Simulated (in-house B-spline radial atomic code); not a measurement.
# Bh⁵⁺: a fraction of an electron removed from 6d, part 2 of 2

How does the RPBE energy of Bh⁵⁺ change when part of an electron is removed from 6d?

Calculated with an in-house B-spline radial atomic code; scalar-relativistic (X2C) RPBE, spin-polarised. How does the RPBE energy of Bh⁵⁺ change when part of an electron is removed from 6d? Earlier steps stand in the parts before.

**10. 0.85 electron removed from 6d**

Settings of the run:

```ini
Z = 107
electrons = 101.15
configuration = [Rn] 5f14 6d1.15
hamiltonian = x2c
method = rpbe,pbe
spin_polarised = True
nucleus = fermi
rms_radius = 5.973322202599964
mass_number = 270
atomic_mass = 270.133366
speed_of_light = 137.035999084
```

Result record:

```text
status: converged
iterations: 10
energy [hartree]: {"total": -41559.4040455, "kinetic": 56626.6793893, "nuclear": -112413.528427, "coulomb": 14881.7152537, "xc": -654.270261853}
orbitals [hartree, bohr; first row names the columns]:
  - ["name", "occ", "eps", "<r>"]
  - ["1s up", 1.0, -6208.9995, 0.0096533]
  - ["1s down", 1.0, -6208.9996, 0.0096533]
  - ["2s up", 1.0, -1237.0904, 0.043611]
  - ["2s down", 1.0, -1237.0887, 0.043611]
  - ["2p up", 3.0, -973.34979, 0.042976]
  - ["2p down", 3.0, -973.34836, 0.042976]
  - ["3s up", 1.0, -328.95909, 0.11563]
  - ["3s down", 1.0, -328.95866, 0.11563]
  - ["3p up", 3.0, -257.82044, 0.12295]
  - ["3p down", 3.0, -257.81999, 0.12295]
  - ["3d up", 5.0, -204.67243, 0.11445]
  - ["3d down", 5.0, -204.6714, 0.11445]
  - ["4s up", 1.0, -93.109883, 0.24868]
  - ["4s down", 1.0, -93.108695, 0.24868]
  - ["4p up", 3.0, -69.893467, 0.27347]
  - ["4p down", 3.0, -69.89241, 0.27347]
  - ["4d up", 5.0, -49.944128, 0.28466]
  - ["4d down", 5.0, -49.942841, 0.28466]
  - ["5s up", 1.0, -24.710287, 0.49739]
  - ["5s down", 1.0, -24.707294, 0.49741]
  - ["5p up", 3.0, -17.050718, 0.56615]
  - ["5p down", 3.0, -17.048247, 0.56617]
  - ["4f up", 7.0, -31.59073, 0.27231]
  - ["4f down", 7.0, -31.589527, 0.27231]
  - ["5d up", 5.0, -10.039814, 0.64981]
  - ["5d down", 5.0, -10.037522, 0.64969]
  - ["6s up", 1.0, -6.0582464, 1.0479]
  - ["6s down", 1.0, -6.0421417, 1.0452]
  - ["6p up", 3.0, -4.0959825, 1.2787]
  - ["6p down", 3.0, -4.0652735, 1.275]
  - ["5f up", 7.0, -3.8358365, 0.8235]
  - ["5f down", 7.0, -3.8286267, 0.82106]
  - ["6d up", 1.15, -2.4006922, 1.7044]
sum_r [bohr^k]: {"-1": 1132.054, "1": 45.39047, "2": 38.78793}
energy_minus_base [hartree]: 1.87585868
```

Wall time 0.21 s (1 thread, shared host).

**11. 0.9 electron removed from 6d**

Changes to the settings of step 10:

```diff
@@ -1,4 +1,4 @@
 Z = 107
-electrons = 101.15
-configuration = [Rn] 5f14 6d1.15
+electrons = 101.1
+configuration = [Rn] 5f14 6d1.1
 hamiltonian = x2c
```

Result record:

```text
status: converged
iterations: 10
energy [hartree]: {"total": -41559.2834339, "kinetic": 56626.5697065, "nuclear": -112410.466452, "coulomb": 14878.8565525, "xc": -654.243240792}
orbitals [hartree, bohr; first row names the columns]:
  - ["name", "occ", "eps", "<r>"]
  - ["1s up", 1.0, -6209.0282, 0.0096533]
  - ["1s down", 1.0, -6209.0283, 0.0096533]
  - ["2s up", 1.0, -1237.1191, 0.043611]
  - ["2s down", 1.0, -1237.1176, 0.043611]
  - ["2p up", 3.0, -973.37858, 0.042976]
  - ["2p down", 3.0, -973.3772, 0.042976]
  - ["3s up", 1.0, -328.98764, 0.11563]
  - ["3s down", 1.0, -328.98722, 0.11563]
  - ["3p up", 3.0, -257.84897, 0.12295]
  - ["3p down", 3.0, -257.84854, 0.12295]
  - ["3d up", 5.0, -204.70098, 0.11445]
  - ["3d down", 5.0, -204.69999, 0.11445]
  - ["4s up", 1.0, -93.138298, 0.24868]
  - ["4s down", 1.0, -93.137156, 0.24868]
  - ["4p up", 3.0, -69.921869, 0.27347]
  - ["4p down", 3.0, -69.920854, 0.27347]
  - ["4d up", 5.0, -49.972521, 0.28466]
  - ["4d down", 5.0, -49.971285, 0.28466]
  - ["5s up", 1.0, -24.738474, 0.49739]
  - ["5s down", 1.0, -24.735598, 0.49741]
  - ["5p up", 3.0, -17.078879, 0.56615]
  - ["5p down", 3.0, -17.076504, 0.56617]
  - ["4f up", 7.0, -31.619113, 0.27231]
  - ["4f down", 7.0, -31.617957, 0.27231]
  - ["5d up", 5.0, -10.067945, 0.6498]
  - ["5d down", 5.0, -10.06574, 0.64969]
  - ["6s up", 1.0, -6.085539, 1.0477]
  - ["6s down", 1.0, -6.0700263, 1.0451]
  - ["6p up", 3.0, -4.1219029, 1.278]
  - ["6p down", 3.0, -4.0923807, 1.2744]
  - ["5f up", 7.0, -3.8636184, 0.82328]
  - ["5f down", 7.0, -3.8566802, 0.82095]
  - ["6d up", 1.1, -2.4237774, 1.7018]
sum_r [bohr^k]: {"-1": 1132.026, "1": 45.29578, "2": 38.59528}
energy_minus_base [hartree]: 1.99647027
```

It took 0.21 s on 1 thread, shared host.

**12. 1 electron removed from 6d**

Changes to the settings of step 11:

```diff
@@ -1,4 +1,4 @@
 Z = 107
-electrons = 101.1
-configuration = [Rn] 5f14 6d1.1
+electrons = 101.0
+configuration = [Rn] 5f14 6d1
 hamiltonian = x2c
```

Result record:

```text
status: converged
iterations: 10
energy [hartree]: {"total": -41559.0387422, "kinetic": 56626.3470899, "nuclear": -112404.318056, "coulomb": 14873.1213526, "xc": -654.189128218}
orbitals [hartree, bohr; first row names the columns]:
  - ["name", "occ", "eps", "<r>"]
  - ["1s up", 1.0, -6209.0858, 0.0096533]
  - ["1s down", 1.0, -6209.0859, 0.0096533]
  - ["2s up", 1.0, -1237.1769, 0.043611]
  - ["2s down", 1.0, -1237.1755, 0.043611]
  - ["2p up", 3.0, -973.43638, 0.042976]
  - ["2p down", 3.0, -973.43512, 0.042976]
  - ["3s up", 1.0, -329.04495, 0.11563]
  - ["3s down", 1.0, -329.04457, 0.11563]
  - ["3p up", 3.0, -257.90627, 0.12295]
  - ["3p down", 3.0, -257.90587, 0.12295]
  - ["3d up", 5.0, -204.75832, 0.11445]
  - ["3d down", 5.0, -204.75741, 0.11445]
  - ["4s up", 1.0, -93.195346, 0.24868]
  - ["4s down", 1.0, -93.194299, 0.24868]
  - ["4p up", 3.0, -69.978892, 0.27347]
  - ["4p down", 3.0, -69.97796, 0.27347]
  - ["4d up", 5.0, -50.029526, 0.28466]
  - ["4d down", 5.0, -50.028392, 0.28466]
  - ["5s up", 1.0, -24.795057, 0.49739]
  - ["5s down", 1.0, -24.792418, 0.4974]
  - ["5p up", 3.0, -17.135407, 0.56615]
  - ["5p down", 3.0, -17.133228, 0.56617]
  - ["4f up", 7.0, -31.676095, 0.27231]
  - ["4f down", 7.0, -31.675035, 0.27231]
  - ["5d up", 5.0, -10.124414, 0.64978]
  - ["5d down", 5.0, -10.122384, 0.64968]
  - ["6s up", 1.0, -6.1402894, 1.0472]
  - ["6s down", 1.0, -6.125988, 1.0448]
  - ["6p up", 3.0, -4.1738767, 1.2766]
  - ["6p down", 3.0, -4.1467704, 1.2733]
  - ["5f up", 7.0, -3.9193735, 0.82284]
  - ["5f down", 7.0, -3.9129894, 0.82071]
  - ["6d up", 1.0, -2.4700868, 1.6967]
sum_r [bohr^k]: {"-1": 1131.968, "1": 45.10718, "2": 38.21331}
energy_minus_base [hartree]: 2.24116194
```

It took 0.21 s on 1 thread, shared host.

**13. Results**

This closing draws on all 2 parts.

| fraction | energy change (eV) | less the straight line (eV) | level 6d up (eV) | sum of <r²> (bohr²) |
| --- | --- | --- | --- | --- |
| 0 | 0.0000 | 0.0000 | -54.840 | 42.251 |
| 0.01 | 0.5490 | -0.0608 | -54.962 | 42.208 |
| 0.19 | 10.6390 | -0.9482 | -57.152 | 41.444 |
| 0.35 | 19.9401 | -1.4047 | -59.113 | 40.779 |
| 0.44 | 25.3101 | -1.5233 | -60.222 | 40.412 |
| 0.5 | 28.9457 | -1.5468 | -60.964 | 40.169 |
| 0.59 | 34.4827 | -1.4986 | -62.080 | 39.808 |
| 0.72 | 42.6582 | -1.2511 | -63.699 | 39.294 |
| 0.85 | 51.0447 | -0.7926 | -65.326 | 38.788 |
| 0.9 | 54.3267 | -0.5599 | -65.954 | 38.595 |
| 1 | 60.9851 | 0.0000 | -67.214 | 38.213 |

From fraction 0 to 1 the energy changes by 60.985 eV. It sags under the straight line by up to 1.55 eV (at 0.5); exact theory is straight between whole electron numbers, so this convex bend is an error (delocalisation) that favours fractional charges. Slater's transition state, the slope from the orbital energy at fraction 0.5 (Janak's theorem), gives 60.964 eV for the whole step. The tabulated ionisation energy is 62.1 ± 0.5 eV (semi-empirical; NIST Atomic Spectra Database), so the whole step is off by -1.11 eV, and minus the highest level at fraction 0 (54.840 eV) by -7.26 eV. Spin-orbit coupling is left out. Open shells are averaged (over orientations, and over spins where the run is restricted), while tables refer to the lowest levels.
